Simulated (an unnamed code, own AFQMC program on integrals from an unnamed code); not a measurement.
# SiGeH₂ (singlet): AFQMC on the coupled-cluster ladder at distance Si1–H3 = 1.790 Å, cc-pVDZ

Aim: compute SiGeH₂ (singlet) with auxiliary-field quantum Monte Carlo on the same integrals as coupled cluster, and set the energies side by side.

Method: cc-pVDZ, frozen cores; program: unnamed code, Gaussian basis, and an in-house AFQMC program on its integrals; all values are calculated.

The runs, in order: PBE (unrestricted); r2SCAN (unrestricted); PBE0 (unrestricted); B3LYP (unrestricted); wB97M-V (unrestricted); B2PLYP (unrestricted); CCSD(T) on RHF; CCSDT(Q) on RHF; Phaseless AFQMC, CISD trial on RHF; Phaseless AFQMC, single-determinant trial on RHF; Free-projection AFQMC, CISD trial on RHF; Free-projection AFQMC, CID trial on RHF; Phaseless AFQMC, CISD trial on RHF; Phaseless AFQMC, first-order trial on RHF; UHF; CCSD(T) on UHF; CCSDT(Q) on UHF; Phaseless AFQMC, CISD trial on UHF; Phaseless AFQMC, single-determinant trial on UHF; Free-projection AFQMC, CISD trial on UHF.

11 further runs of the same task are left out: 11 that didn't finish.

## (1) What is computed

The geometry derives from a PBE0/def2-TZVP stationary point (not a proven minimum). One bond is set to the value named and the two fragments are kept rigid. No spin-orbit coupling is included. The filled d shell of Ge may be among the frozen orbitals whatever the setting's name suggests; the logs give the count.

4 atoms, charge 0, spin multiplicity 1.

Atoms are counted from 1 here; the program's logs count them from 0.

Bond lengths: Si1–Ge2 2.167 Å, Si1–H4 1.620 Å, Ge2–H4 1.851 Å. Angles: Ge2–Si1–H4 56.3°, Si1–Ge2–H4 46.8°, Si1–H4–Ge2 76.9°.

## (2) PBE (unrestricted)

Contents of in.yaml:

```yaml
crystal:
  periodic: [false, false, false]
  atoms:
    - {symbol: Si, position_ang: [0.000000, 0.075320, 1.522108]}
    - {symbol: Ge, position_ang: [0.000000, -0.005699, -0.642998]}
    - {symbol: H, position_ang: [0.000000, -0.382590, 3.252547]}
    - {symbol: H, position_ang: [0.000000, -1.305388, 0.674514]}
basis:
  gaussian: {orbitals: cc-pVDZ}
magnetization: {spin_polarized: true, initial_magnetization: 0}
hamiltonian: {xc: {name: PBE}}
output: {orbitals: {seedname: orbitals}}
```

Run with:

```bash
dft run in.yaml --threads 1 --pin off --events-out ev --progress --plain --max-ram 1382MiB
```

The log of the run, shortened:

```text
Functional definition: PBE
  name "PBE"
  cite "Perdew, Burke & Ernzerhof, Phys. Rev. Lett. 77, 3865 (1996) doi:10.1103/PhysRevLett.77.3865"
  parent pbe
[...]
601 factors; integrals over basis functions are off by at most 1.3e-3 eV
[...]
mean field -64412.45750492 eV, -2367.1141529739 hartree, gradient 2.1e-5 eV, S^2 0.000000; 1 other end points of the search recorded, 0 dependent functions left out
reference -64412.45753319 eV, -2367.1141540129 hartree; 24, 24 occupied and 31, 31 virtual orbitals, 601 factors
Total energy: -64412.45753319 eV, -2367.1141540129 hartree
```

Run time: 2 s. Hardware: 1 thread of Arm Neoverse V1, shared host.

From the report: ⟨S²⟩ of the determinant 0.000 (pure singlet: 0.00).

## (3) r2SCAN (unrestricted)

in.yaml, as its differences from that of step 2:

```diff
@@ -10,3 +10,2 @@
 magnetization: {spin_polarized: true, initial_magnetization: 0}
-hamiltonian: {xc: {name: PBE}}
-output: {orbitals: {seedname: orbitals}}
+hamiltonian: {xc: {name: r2SCAN}}
```

Launched as before.

The log of the run, shortened:

```text
Functional definition: r2SCAN
  name "r2SCAN"
  cite "Furness, Kaplan, Ning, Perdew & Sun, J. Phys. Chem. Lett. 11, 8208 (2020) doi:10.1021/acs.jpclett.0c02405"
  cite "Furness, Kaplan, Ning, Perdew & Sun, J. Phys. Chem. Lett. 11, 9248 (2020) doi:10.1021/acs.jpclett.0c03077"
  parent r2scan
[...]
601 factors; integrals over basis functions are off by at most 1.3e-3 eV
[...]
mean field -64423.81759854 eV, -2367.5316287145 hartree, gradient 5.0e-5 eV, S^2 0.000000; 2 other end points of the search recorded, 0 dependent functions left out
reference -64423.81760821 eV, -2367.5316290698 hartree; 24, 24 occupied and 31, 31 virtual orbitals, 601 factors
Total energy: -64423.81760821 eV, -2367.5316290698 hartree
```

It took 4.8 s on 1 thread of Arm Neoverse V1, shared host.

From the report: ⟨S²⟩ of the determinant 0.000 (pure singlet: 0.00).

## (4) PBE0 (unrestricted)

in.yaml, as its differences from that of step 3:

```diff
@@ -10,2 +10,3 @@
 magnetization: {spin_polarized: true, initial_magnetization: 0}
-hamiltonian: {xc: {name: r2SCAN}}
+hamiltonian: {xc: {name: PBE0}}
+output: {orbitals: {seedname: orbitals}}
```

The command is unchanged.

The log of the run, shortened:

```text
Functional definition: PBE0
  name "PBE0"
  cite "Adamo & Barone, J. Chem. Phys. 110, 6158 (1999) doi:10.1063/1.478522"
  cite "Perdew, Burke & Ernzerhof, Phys. Rev. Lett. 77, 3865 (1996) doi:10.1103/PhysRevLett.77.3865"
  parent pbe
[...]
601 factors; integrals over basis functions are off by at most 1.3e-3 eV
[...]
mean field -64414.40854760 eV, -2367.1858524699 hartree, gradient 4.8e-6 eV, S^2 0.000000; 2 other end points of the search recorded, 0 dependent functions left out
reference -64414.40856877 eV, -2367.1858532479 hartree; 24, 24 occupied and 31, 31 virtual orbitals, 601 factors
Total energy: -64414.40856877 eV, -2367.1858532479 hartree
```

It took 3.2 s on 1 thread of Arm Neoverse V1, shared host.

From the report: ⟨S²⟩ of the determinant 0.000 (pure singlet: 0.00).

## (5) B3LYP (unrestricted)

in.yaml, as its differences from that of step 4:

```diff
@@ -10,3 +10,2 @@
 magnetization: {spin_polarized: true, initial_magnetization: 0}
-hamiltonian: {xc: {name: PBE0}}
-output: {orbitals: {seedname: orbitals}}
+hamiltonian: {xc: {name: B3LYP}}
```

The command is unchanged.

The log of the run, shortened:

```text
Functional definition: B3LYP
  name "B3LYP"
  cite "Stephens, Devlin, Chabalowski & Frisch, J. Phys. Chem. 98, 11623 (1994) doi:10.1021/j100096a001"
  cite "Becke, Phys. Rev. A 38, 3098 (1988) doi:10.1103/PhysRevA.38.3098"
  cite "Lee, Yang & Parr, Phys. Rev. B 37, 785 (1988) doi:10.1103/PhysRevB.37.785"
  cite "Vosko, Wilk & Nusair, Can. J. Phys. 58, 1200 (1980) doi:10.1139/p80-159"
[...]
601 factors; integrals over basis functions are off by at most 1.3e-3 eV
[...]
mean field -64426.74473179 eV, -2367.6391988773 hartree, gradient 2.3e-5 eV, S^2 0.000000; 1 other end points of the search recorded, 0 dependent functions left out
reference -64426.74493410 eV, -2367.6392063118 hartree; 24, 24 occupied and 31, 31 virtual orbitals, 601 factors
Total energy: -64426.74493410 eV, -2367.6392063118 hartree
```

Run time: 2.7 s. Hardware: 1 thread of Arm Neoverse V1, shared host.

From the report: ⟨S²⟩ of the determinant 0.000 (pure singlet: 0.00).

## (6) wB97M-V (unrestricted)

in.yaml, as its differences from that of step 5:

```diff
@@ -10,2 +10,3 @@
 magnetization: {spin_polarized: true, initial_magnetization: 0}
-hamiltonian: {xc: {name: B3LYP}}
+hamiltonian: {xc: {name: wB97M-V}}
+output: {orbitals: {seedname: orbitals}}
```

Launched as before.

The log of the run, shortened:

```text
Functional definition: wB97M-V
  name "wB97M-V"
  cite "Mardirossian & Head-Gordon, J. Chem. Phys. 144, 214110 (2016) doi:10.1063/1.4952647"
  cite "Becke, J. Chem. Phys. 107, 8554 (1997) doi:10.1063/1.475007"
  cite "Vydrov & Van Voorhis, J. Chem. Phys. 133, 244103 (2010) doi:10.1063/1.3521275"
  # Of w^i u^j: cxij and so on, Table III.
[...]
  gx(w, u) = 1 - cx + cx01*u + cx10*w
[...]
601 factors; integrals over basis functions are off by at most 1.3e-3 eV
183 factors; integrals over basis functions are off by at most 9.7e-6 eV
[...]
mean field -64420.92644766 eV, -2367.4253808793 hartree, gradient 5.3e-6 eV, S^2 0.000000; 2 other end points of the search recorded, 0 dependent functions left out
reference -64420.92648085 eV, -2367.4253820988 hartree; 24, 24 occupied and 31, 31 virtual orbitals, 601 factors
Total energy: -64420.92648085 eV, -2367.4253820988 hartree
```

It took 12 s on 1 thread of Arm Neoverse V1, shared host.

From the report: ⟨S²⟩ of the determinant 0.000 (pure singlet: 0.00).

## (7) B2PLYP (unrestricted)

in.yaml, as its differences from that of step 6:

```diff
@@ -10,3 +10,3 @@
 magnetization: {spin_polarized: true, initial_magnetization: 0}
-hamiltonian: {xc: {name: wB97M-V}}
-output: {orbitals: {seedname: orbitals}}
+hamiltonian: {xc: {name: B2PLYP}}
+correlation: {electrons: outside_noble_gas}
```

Launched as before.

The log of the run, shortened:

```text
Functional definition: B2PLYP
  name "B2PLYP"
  cite "Grimme, J. Chem. Phys. 124, 034108 (2006) doi:10.1063/1.2148954"
  cite "Becke, Phys. Rev. A 38, 3098 (1988) doi:10.1103/PhysRevA.38.3098"
  cite "Lee, Yang & Parr, Phys. Rev. B 37, 785 (1988) doi:10.1103/PhysRevB.37.785"
[...]
601 factors; integrals over basis functions are off by at most 1.3e-3 eV
[...]
mean field -64408.12308542 eV, -2366.9548659953 hartree, gradient 3.1e-6 eV, S^2 0.000000; 4 other end points of the search recorded, 0 dependent functions left out
19 core orbitals not correlated: weight in the atoms' cores, before any rotation towards them, 0.999 or more for the frozen orbitals, at most 0.001 for the correlated occupied ones
reference -64408.12321402 eV, -2366.9548707214 hartree; 5, 5 occupied and 31, 31 virtual orbitals, 601 factors
second order -6.80844092 eV of doubles, -0.00000000 eV of singles
Total energy: -64409.96149307 eV, -2367.0224262304 hartree
```

Wall time 5.5 s (1 thread of Arm Neoverse V1, shared host).

From the report: ⟨S²⟩ of the determinant 0.000 (pure singlet: 0.00).

## (8) CCSD(T) on RHF

in.yaml, as its differences from that of step 7:

```diff
@@ -9,4 +9,3 @@
   gaussian: {orbitals: cc-pVDZ}
-magnetization: {spin_polarized: true, initial_magnetization: 0}
-hamiltonian: {xc: {name: B2PLYP}}
-correlation: {electrons: outside_noble_gas}
+magnetization: {spin_polarized: false}
+correlation: {method: ccsd_t, electrons: outside_noble_gas, hamiltonian_folder: ham}
```

Launched as before.

The log of the run, shortened:

```text
Functional definition: HF
  name "HF"
  cite "Fock, Z. Phys. 61, 126 (1930) doi:10.1007/BF01340294"
  parent pbe
[...]
601 factors; integrals over basis functions are off by at most 1.3e-3 eV
[...]
mean field -64363.48604468 eV, -2365.3144850041 hartree, gradient 2.1e-6 eV, S^2 0.000000; 0 other end points of the search recorded, 0 dependent functions left out; unrestricted orbitals would lower it
[...]
reference -64363.48604468 eV, -2365.3144850041 hartree; 5, 5 occupied and 31, 31 virtual orbitals, 601 factors
second order -5.12552364 eV of doubles, -0.00000000 eV of singles
cycle   1  -5.64677597 eV  change   -5.2e-1 eV  update   9.1e-2
[...]
cycle  10  -5.99143300 eV  change    4.5e-6 eV  update   8.4e-6
perturbative correction -0.32360860 eV, -0.0118923965 hartree
Total energy: -64369.80108627 eV, -2365.5465585023 hartree
```

It took 1.1 s on 1 thread of Arm Neoverse V1, shared host.

From the report: correlation -6.3150 eV; T1 0.021; largest double amplitude 0.14.

This run also writes the integrals to the folder ham.

## (9) CCSDT(Q) on RHF

in.yaml, as its differences from that of step 8:

```diff
@@ -10,2 +10,2 @@
 magnetization: {spin_polarized: false}
-correlation: {method: ccsd_t, electrons: outside_noble_gas, hamiltonian_folder: ham}
+correlation: {method: ccsdt_q, electrons: outside_noble_gas}
```

Launched as before.

The log of the run, shortened:

```text
Functional definition: HF
  name "HF"
  cite "Fock, Z. Phys. 61, 126 (1930) doi:10.1007/BF01340294"
  parent pbe
[...]
1082 factors; integrals over basis functions are off by at most 2.0e-7 eV
[...]
mean field -64363.48612977 eV, -2365.3144881313 hartree, gradient 5.1e-6 eV, S^2 0.000000; 0 other end points of the search recorded, 0 dependent functions left out; unrestricted orbitals would lower it
[...]
reference -64363.48612977 eV, -2365.3144881313 hartree; 5, 5 occupied and 31, 31 virtual orbitals, 1082 factors
second order -5.12556686 eV of doubles, -0.00000000 eV of singles
cycle   1  -5.64678203 eV  change   -5.2e-1 eV  update   1.1e-1
[...]
cycle  16  -6.35111364 eV  change    2.2e-7 eV  update   5.1e-7
perturbative correction -0.02949248 eV, -0.0010838285 hartree
Total energy: -64369.86673589 eV, -2365.5489710810 hartree
```

Run time: 5.5 s. Hardware: 1 thread of Arm Neoverse V1, shared host.

From the report: correlation -6.3806 eV; T1 0.022; largest double amplitude 0.16.

## (10) Phaseless AFQMC, CISD trial on RHF

It reads the integrals that the CCSD(T) run on this determinant wrote.

Run with:

```bash
afqmc ham --method phaseless --trial cisd --walkers 70 --populations 1 --least-time 40 --time-step 0.005 --steps-per-block 50 --equilibration-blocks 28 --max-blocks 300 --target-error 0.00038 --factor-cut 1e-05 --seed 3126 --release-times 0.24,0.51,0.99,1.62,2.4 --release-step 0.03 --release-every 4 --taylor-order 6
```

The log of the run:

```text
orbitals 36  electrons 5 5  factors 285 of 601
reference energy -2365.31448500 Eh
CCSD correlation -0.22018091 Eh in 11 cycles, weight of the determinant in the CISD state 0.8310
energy of the start -2365.534666 Eh
 block  time / (1/Eh)  mean weight  energy / Eh
     1     0.250  0.9998  -2365.530816
     2     0.500  1.0003  -2365.531334
     3     0.750  0.9994  -2365.531985
     4     1.000  1.0003  -2365.532661
     5     1.250  0.9985  -2365.534746
     6     1.500  1.0002  -2365.536031
     7     1.750  1.0005  -2365.539097
     8     2.000  1.0001  -2365.545150
     9     2.250  1.0003  -2365.541715
    10     2.500  1.0012  -2365.543486
    17     4.250  1.0006  -2365.544194
    25     6.250  0.9997  -2365.550933
    33     8.250  0.9981  -2365.556425
    41    10.250  0.9996  -2365.554367
    49    12.250  0.9990  -2365.544968
    57    14.250  1.0026  -2365.551041
    65    16.250  1.0001  -2365.550696
    73    18.250  1.0002  -2365.545161
    81    20.250  1.0006  -2365.549095
    89    22.250  0.9987  -2365.553851
    97    24.250  0.9997  -2365.546714
   105    26.250  0.9991  -2365.541786
   113    28.250  1.0015  -2365.551313
   121    30.250  0.9992  -2365.550380
   129    32.250  1.0010  -2365.542887
   137    34.250  1.0011  -2365.552296
   145    36.250  0.9991  -2365.559515
   153    38.250  0.9994  -2365.549094
   161    40.250  0.9998  -2365.542937
   169    42.250  1.0023  -2365.551993
   177    44.250  0.9980  -2365.548382
   185    46.250  1.0013  -2365.541108
   193    48.250  1.0023  -2365.542559
   201    50.250  1.0009  -2365.549164
   209    52.250  0.9996  -2365.542287
   217    54.250  0.9993  -2365.538967
   225    56.250  0.9995  -2365.540748
   233    58.250  1.0007  -2365.545307
   241    60.250  1.0005  -2365.539263
   249    62.250  1.0000  -2365.546645
   257    64.250  0.9992  -2365.556553
   265    66.250  0.9996  -2365.553767
   273    68.250  0.9989  -2365.550153
   281    70.250  1.0004  -2365.545772
   289    72.250  0.9992  -2365.550038
   297    74.250  1.0002  -2365.550522
   305    76.250  1.0002  -2365.546106
   313    78.250  1.0005  -2365.546718
   321    80.250  1.0006  -2365.539619
blocks merged  error / Eh  count
     1  0.000309  300
     2  0.000391  150
     4  0.000491  75
     8  0.000562  37
    16  0.000610  18
    32  0.000560  9
released: time / (1/Eh)  energy / Eh  error  mean overlap
  0.24  -2365.547354  0.000672  0.9952
  0.51  -2365.547683  0.000546  0.9930
  0.99  -2365.547672  0.000429  0.9979
  1.62  -2365.548673  0.000536  0.9961
  2.40  -2365.549157  0.000856  0.9951
energy -2365.546970 +/- 0.000610 Eh
```

Hardware: 1 thread of Arm Neoverse V1, shared host.

Energy -64369.8123 ± 0.0166 eV. Caveats: constraint bias not in the error; error above the target.

## (11) Phaseless AFQMC, single-determinant trial on RHF

It reads the integrals that the CCSD(T) run on this determinant wrote.

Run with:

```bash
afqmc ham --method phaseless --trial hf --walkers 140 --populations 1 --least-time 40 --time-step 0.005 --steps-per-block 20 --equilibration-blocks 112 --max-blocks 600 --target-error 0.00114 --factor-cut 1e-05 --seed 6593 --taylor-order 6
```

The log of the run:

```text
orbitals 36  electrons 5 5  factors 285 of 601
reference energy -2365.31448500 Eh
CCSD correlation -0.22018091 Eh in 11 cycles, weight of the determinant in the CISD state 0.8310
energy of the start -2365.314485 Eh
 block  time / (1/Eh)  mean weight  energy / Eh
     1     0.100  1.0005  -2365.343471
     2     0.200  1.0013  -2365.367013
     3     0.300  1.0012  -2365.387143
     4     0.400  1.0014  -2365.401578
     5     0.500  1.0018  -2365.418726
     6     0.600  0.9991  -2365.434182
     7     0.700  1.0015  -2365.454397
     8     0.800  1.0006  -2365.462906
     9     0.900  1.0009  -2365.468963
    10     1.000  1.0007  -2365.480592
    18     1.800  1.0000  -2365.507988
    35     3.500  0.9994  -2365.534666
    52     5.200  0.9977  -2365.551446
    69     6.900  1.0009  -2365.583358
    86     8.600  1.0005  -2365.565949
   103    10.300  1.0012  -2365.540072
   120    12.000  0.9996  -2365.540392
   137    13.700  1.0005  -2365.531590
   154    15.400  0.9988  -2365.560166
   171    17.100  0.9999  -2365.549394
   188    18.800  0.9993  -2365.570671
   205    20.500  1.0001  -2365.563148
   222    22.200  1.0009  -2365.579184
   239    23.900  1.0007  -2365.557474
   256    25.600  0.9992  -2365.553532
   273    27.300  0.9993  -2365.534479
   290    29.000  0.9999  -2365.538990
   307    30.700  1.0002  -2365.536468
   324    32.400  0.9999  -2365.555978
   341    34.100  1.0004  -2365.566182
   358    35.800  0.9994  -2365.524842
   375    37.500  1.0016  -2365.560880
   392    39.200  0.9994  -2365.574639
   409    40.900  0.9980  -2365.549742
   426    42.600  0.9986  -2365.548986
   443    44.300  0.9999  -2365.576536
   460    46.000  0.9998  -2365.583518
   477    47.700  0.9992  -2365.539750
   494    49.400  0.9994  -2365.552968
   511    51.100  0.9997  -2365.542551
   528    52.800  0.9995  -2365.522454
   545    54.500  0.9990  -2365.539186
   562    56.200  1.0003  -2365.533761
   579    57.900  1.0001  -2365.512658
   596    59.600  1.0000  -2365.529089
   613    61.300  0.9992  -2365.563195
   630    63.000  1.0000  -2365.595736
   647    64.700  1.0007  -2365.589553
   664    66.400  0.9979  -2365.559977
   681    68.100  0.9996  -2365.572864
   698    69.800  1.0005  -2365.610770
blocks merged  error / Eh  count
     1  0.000857  600
     2  0.001170  300
     4  0.001579  150
     8  0.002105  75
    16  0.002649  37
    32  0.003050  18
    64  0.003888  9
energy -2365.554448 +/- 0.003050 Eh
```

Energy -64370.0158 ± 0.0830 eV. Caveats: constraint bias not in the error; error above the target. The error still grows with block length (0.0721 to 0.1058 eV), so the bar may be too small.

## (12) Free-projection AFQMC, CISD trial on RHF

It reads the integrals that the CCSD(T) run on this determinant wrote.

Run with:

```bash
afqmc ham --method free --trial cisd --walkers 70 --time-step 0.03 --max-blocks 80 --target-error 0.00038 --factor-cut 1e-05 --seed 4861 --times 0,0.21,0.42,0.81,1.2,1.8,2.4,3 --taylor-order 8
```

The log of the run:

```text
orbitals 36  electrons 5 5  factors 285 of 601
reference energy -2365.31448500 Eh
CCSD correlation -0.22018091 Eh in 11 cycles, weight of the determinant in the CISD state 0.8310
repeat  energy at the last time / Eh  error
    10  -2365.549795  0.001463
    20  -2365.548602  0.001310
    30  -2365.547661  0.000991
    40  -2365.548488  0.000839
    50  -2365.548624  0.000774
    60  -2365.548779  0.000740
    70  -2365.548799  0.000667
    80  -2365.548708  0.000602
time / (1/Eh)  energy / Eh  error  mean overlap
  0.00  -2365.534842  0.000323  1.2049
  0.21  -2365.538943  0.000348  1.2018
  0.42  -2365.541480  0.000325  1.2040
  0.81  -2365.544497  0.000360  1.2024
  1.20  -2365.546011  0.000362  1.2056
  1.80  -2365.546917  0.000415  1.2133
  2.40  -2365.548112  0.000583  1.2067
  3.00  -2365.548708  0.000602  1.1966
energy -2365.548708 +/- 0.000602 Eh
```

Energy -64369.8596 ± 0.0164 eV. The run doesn't count as converged. Caveats: remainder of the start not in the error; start not forgotten; error above the target.

## (13) Free-projection AFQMC, CID trial on RHF (settings varied)

It reads the integrals that the CCSD(T) run on this determinant wrote.

Run with:

```bash
afqmc ham --method free --trial cid --walkers 200 --time-step 0.05 --max-blocks 30 --target-error 0.00076 --factor-cut 1e-05 --seed 137 --times 0.0,0.4,0.8,1.6,2.4 --taylor-order 10
```

The log of the run:

```text
orbitals 36  electrons 5 5  factors 285 of 601
reference energy -2365.31448500 Eh
CCSD correlation -0.22018091 Eh in 11 cycles, weight of the determinant in the CISD state 0.8310
repeat  energy at the last time / Eh  error
    10  -2365.548745  0.000541
    20  -2365.548332  0.000349
    30  -2365.547940  0.000361
time / (1/Eh)  energy / Eh  error  mean overlap
  0.00  -2365.534535  0.000239  1.1940
  0.40  -2365.541352  0.000217  1.1941
  0.80  -2365.544515  0.000358  1.2012
  1.60  -2365.546848  0.000376  1.2154
  2.40  -2365.547940  0.000361  1.2149
energy -2365.547940 +/- 0.000361 Eh
```

Hardware: 1 thread of Arm Neoverse V1, shared host.

Energy -64369.8387 ± 0.0098 eV. The run doesn't count as converged. Caveats: remainder of the start not in the error; start not forgotten.

[end of part 1 of 2]
